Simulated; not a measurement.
Nudged elastic band run: Al₈H₂N₈O

Input:

```yaml
crystal:
  lattice:
    - [6.22, 0.0, 0.0]
    - [-3.11, 5.386678, 0.0]
    - [0.0, 0.0, 17.39236]
  atoms:
    - { symbol: Al, position: [0.3333333, 0.1666667, 0.0574965] }
    - { symbol: Al, position: [0.15558962, 0.30220487, 0.20617008] }
    - { symbol: "N", position: [0.34735632, 0.17200457, 0.16597382] }
    - { symbol: "N", position: [0.05853501, 0.00219338, 0.28679153] }
    - { symbol: Al, position: [0.3333333, 0.6666667, 0.0574965] }
    - { symbol: Al, position: [0.15731822, 0.84536261, 0.20302] }
    - { symbol: "N", position: [0.31542156, 0.6538052, 0.18720554] }
    - { symbol: "N", position: [-0.34234856, 0.40268836, 0.3709114] }
    - { symbol: Al, position: [0.8333333, 0.1666667, 0.0574965] }
    - { symbol: Al, position: [0.67572435, 0.34463892, 0.1958704] }
    - { symbol: "N", position: [0.82803568, 0.16207268, 0.17085105] }
    - { symbol: "N", position: [0.67086785, 0.41539501, 0.30487832] }
    - { symbol: Al, position: [0.8333333, 0.6666667, 0.0574965] }
    - { symbol: Al, position: [0.6578361, 0.82540176, 0.20300131] }
    - { symbol: "N", position: [0.83372796, 0.67186032, 0.16450699] }
    - { symbol: "N", position: [0.79775776, 0.85828296, 0.3007178] }
    - { symbol: O, position: [0.73410987, 0.83741406, 0.37398336] }
    - { symbol: H, position: [0.70150841, 0.66310307, 0.39270183] }
    - { symbol: H, position: [1.14665276, 1.04714846, 0.33953575] }
basis:
  ecutwfc: 420.0
kpoints:
  mp_grid: { grid: [2, 2, 1] }
hamiltonian:
  xc: lda
  pseudopotentials: { kind: paw, paw: { folder: soft_1 } }
scf:
  occupations: { method: fermi_dirac, width: 0.02 }
  lower_state_search: "off"
neb:
  images: 5
  f_tol: 0.03
  initial_path: idpp
  max_iterations: 34
  optimiser: lbfgs
  constraints: [{ sites: [0, 4, 8, 12] }]
  final_atoms:
    - { symbol: Al, position: [0.33333333, 0.16666667, 0.05749651] }
    - { symbol: Al, position: [0.15593853, 0.33009702, 0.2045225] }
    - { symbol: "N", position: [0.33724345, 0.17281561, 0.17798119] }
    - { symbol: "N", position: [0.02195184, 0.35242026, 0.3086859] }
    - { symbol: Al, position: [0.33333333, 0.66666667, 0.05749651] }
    - { symbol: Al, position: [0.16041901, 0.83299282, 0.20299674] }
    - { symbol: "N", position: [0.33538357, 0.66912884, 0.17783665] }
    - { symbol: "N", position: [0.01476418, 0.80250016, 0.30189653] }
    - { symbol: Al, position: [0.83333333, 0.16666667, 0.05749651] }
    - { symbol: Al, position: [0.67982091, 0.33995467, 0.19822693] }
    - { symbol: "N", position: [0.82927905, 0.1604651, 0.16516523] }
    - { symbol: "N", position: [0.86664997, 0.41151218, 0.29765513] }
    - { symbol: Al, position: [0.83333333, 0.66666667, 0.05749651] }
    - { symbol: Al, position: [0.67709158, 0.83260262, 0.20017977] }
    - { symbol: "N", position: [0.83469842, 0.66510199, 0.16326662] }
    - { symbol: "N", position: [0.82670765, 0.85167903, 0.29873686] }
    - { symbol: O, position: [0.79414616, 0.94094407, 0.36494058] }
    - { symbol: H, position: [1.07667529, 0.82038826, 0.35758958] }
    - { symbol: H, position: [0.91692265, 1.1369544, 0.36043391] }
  order_check: true
```

Command:

```bash
$ dft run input.yaml --threads 1 --pin off --max-ram 3072MiB --backend cpu --events-out ev --progress --plain --runs-dir out
```

Output, in part (warnings, iteration lines):

```
NEB end point (image 0): max|allowed force component| = 1.370e-2 eV/Å (the criterion of neb.relax_end_points is 1.000e-2)
NEB end point (image 6): max|allowed force component| = 2.262e-2 eV/Å (the criterion of neb.relax_end_points is 1.000e-2)
NEB iter   1: max|band force component| = 9.274e0 eV/Å  barrier→ = 8.4532 eV  barrier← = 8.0240 eV  Δτ_max = 0.1523 Å  (137 SCF iters)
NEB iter   2: max|band force component| = 7.862e0 eV/Å  barrier→ = 6.2946 eV  barrier← = 5.8654 eV  Δτ_max = 0.2000 Å  (73 SCF iters)
NEB iter   3: max|band force component| = 8.671e1 eV/Å  barrier→ = 12.3241 eV  barrier← = 11.8949 eV  Δτ_max = 0.1626 Å  (70 SCF iters)
NEB iter   4: max|band force component| = 3.633e0 eV/Å  barrier→ = 5.4251 eV  barrier← = 4.9959 eV  Δτ_max = 0.0379 Å  (72 SCF iters)
NEB iter   5: max|band force component| = 3.474e0 eV/Å  barrier→ = 5.0159 eV  barrier← = 4.5867 eV  Δτ_max = 0.1594 Å  (63 SCF iters)
NEB iter   6: max|band force component| = 1.304e1 eV/Å  barrier→ = 3.7601 eV  barrier← = 3.3310 eV  Δτ_max = 0.2000 Å  (81 SCF iters)
NEB iter   7: max|band force component| = 7.515e0 eV/Å  barrier→ = 3.3616 eV  barrier← = 2.9324 eV  Δτ_max = 0.0641 Å  (87 SCF iters)
NEB iter   8: max|band force component| = 5.875e0 eV/Å  barrier→ = 3.2646 eV  barrier← = 2.8354 eV  Δτ_max = 0.2000 Å  (75 SCF iters)
[... lines left out ...]
NEB iter  31: max|band force component| = 4.859e0 eV/Å  barrier→ = 0.8740 eV  barrier← = 0.4448 eV  Δτ_max = 0.0162 Å  (66 SCF iters)
NEB iter  34: max|band force component| = 6.602e0 eV/Å  barrier→ = 1.1726 eV  barrier← = 0.7434 eV  Δτ_max = 0.1128 Å  (63 SCF iters)
Error: NEB band did not converge after 34 iterations: max|band force component| = 6.60e0 eV/Å (threshold 3.0e-2); raise `neb.max_iterations` in a new run, which can start from the last band evaluated (`neb.initial_path`, with `crystal.atoms` and `neb.final_atoms` set to its first and last images), …
```

It did not converge within its limit. The band didn't meet its force threshold, so its energies are provisional: the largest band force was still 6.60 eV/Å, and over the last iterations the top moved between 0.84 and 1.17 eV. Inner images lie below an end point, which means an intermediate or an end that isn't the lowest structure nearby. Limits of this set-up: coarse k mesh, thin slab, slab without dipole correction, no dispersion correction for a molecule that may bind weakly, PAW files made for another functional.

Final band (atoms are numbered from 1 in the order of the input):

| image | path coordinate (Å) | energy (eV) | N4–Al6 (Å) | N4–N16 (Å) | N4–H19 (Å) |
| --- | --- | --- | --- | --- | --- |
| 0 | 0.00 | 0.00 | 2.01 | 1.43 | 1.03 |
| 1 | 0.91 | 0.15 | 2.16 | 1.43 | 1.04 |
| 2 | 1.85 | 1.17 | 2.66 | 1.40 | 1.04 |
| 3 | 2.94 | 0.82 | 3.06 | 1.33 | 1.03 |
| 4 | 4.10 | 0.11 | 3.31 | 1.32 | 1.03 |
| 5 | 5.44 | 0.26 | 3.37 | 2.54 | 1.04 |
| 6 | 6.59 | 0.43 | 3.24 | 2.72 | 1.47 |

Time of the run: 20 min on 1 thread of Arm Neoverse V2, with other jobs on the host, peak memory 0.89 GiB.
